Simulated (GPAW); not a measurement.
A run of GPAW 26.7.0 is set up as follows.

The input run.py:

```python
from ase.filters import FrechetCellFilter
from ase.io import read, write
from ase.optimize import BFGS
from ase.units import GPa
from gpaw import GPAW, PW

atoms = read('NbTe.cif')

calc = GPAW(mode=PW(600),
            xc='PBE',
            kpts={'size': (6, 6, 5), 'gamma': True},
            occupations={'name': 'fermi-dirac', 'width': 0.05},
            nbands=20,
            convergence={'density': 1e-06, 'energy': 1e-06, 'eigenstates': 1e-10},
            maxiter=150,
            txt='gpaw.txt')
atoms.calc = calc
opt = BFGS(FrechetCellFilter(atoms, scalar_pressure=20 * GPa), trajectory='relax.traj', logfile='-')
done = opt.run(fmax=0.05, steps=60)
calc.write('gs.gpw')
write('result.traj', atoms)
print('Converged:', done)
print('Cell:', atoms.cell.cellpar().round(4))
print('Volume:', round(atoms.get_volume(), 4))
print(atoms.get_scaled_positions().round(5))
```

File NbTe.cif:

```cif
data_NbTe
_cell_length_a 3.70297439
_cell_length_b 3.70297439
_cell_length_c 3.69421100
_cell_angle_alpha 90.00000000
_cell_angle_beta 90.00000000
_cell_angle_gamma 120.00000000
_space_group_name_H-M_alt 'P1'
_space_group_name_Hall 'P 1'
_space_group_IT_number 1
loop_
_space_group_symop_operation_xyz
'x,y,z'
loop_
_atom_site_label
_atom_site_type_symbol
_atom_site_symmetry_multiplicity
_atom_site_Wyckoff_symbol
_atom_site_fract_x
_atom_site_fract_y
_atom_site_fract_z
_atom_site_occupancy
Te1 Te 1 a 0.6666666667 0.3333333333 0.0000000000 1
Nb1 Nb 1 a 0.0000000000 0.0000000000 0.5000000000 1
```

Potentials or basis: GPAW PAW data sets (gpaw-data 1.2.1), pw.

Run with:

```console
$ OMP_NUM_THREADS=1 python run.py
```

Task: Estimate the space group after relaxing (to 0.05 Å).

Result: P-6m2 (No. 187).

Task: What does it give for the band gap on the k mesh?

Result: None (metal or under the smearing width).

Final structure:
```
Te Nb
1.0
     3.38254    0.00000    0.00000
    -1.69127    2.92937    0.00000
     0.00000    0.00000    3.79432
Te Nb
1 1
Direct
  0.66667 0.33333 0.00000
  0.00000 0.00000 0.50000
```

Caveat: the real-space grid changes only in steps as the cell moves. The run has no spin-orbit coupling, so splittings on Te are missing.

Time and hardware: the PBE cell relaxation behind this (2 atoms in its input) took 80 s of wall time on one thread of Arm Neoverse V2. The host was shared, so the time is rough.
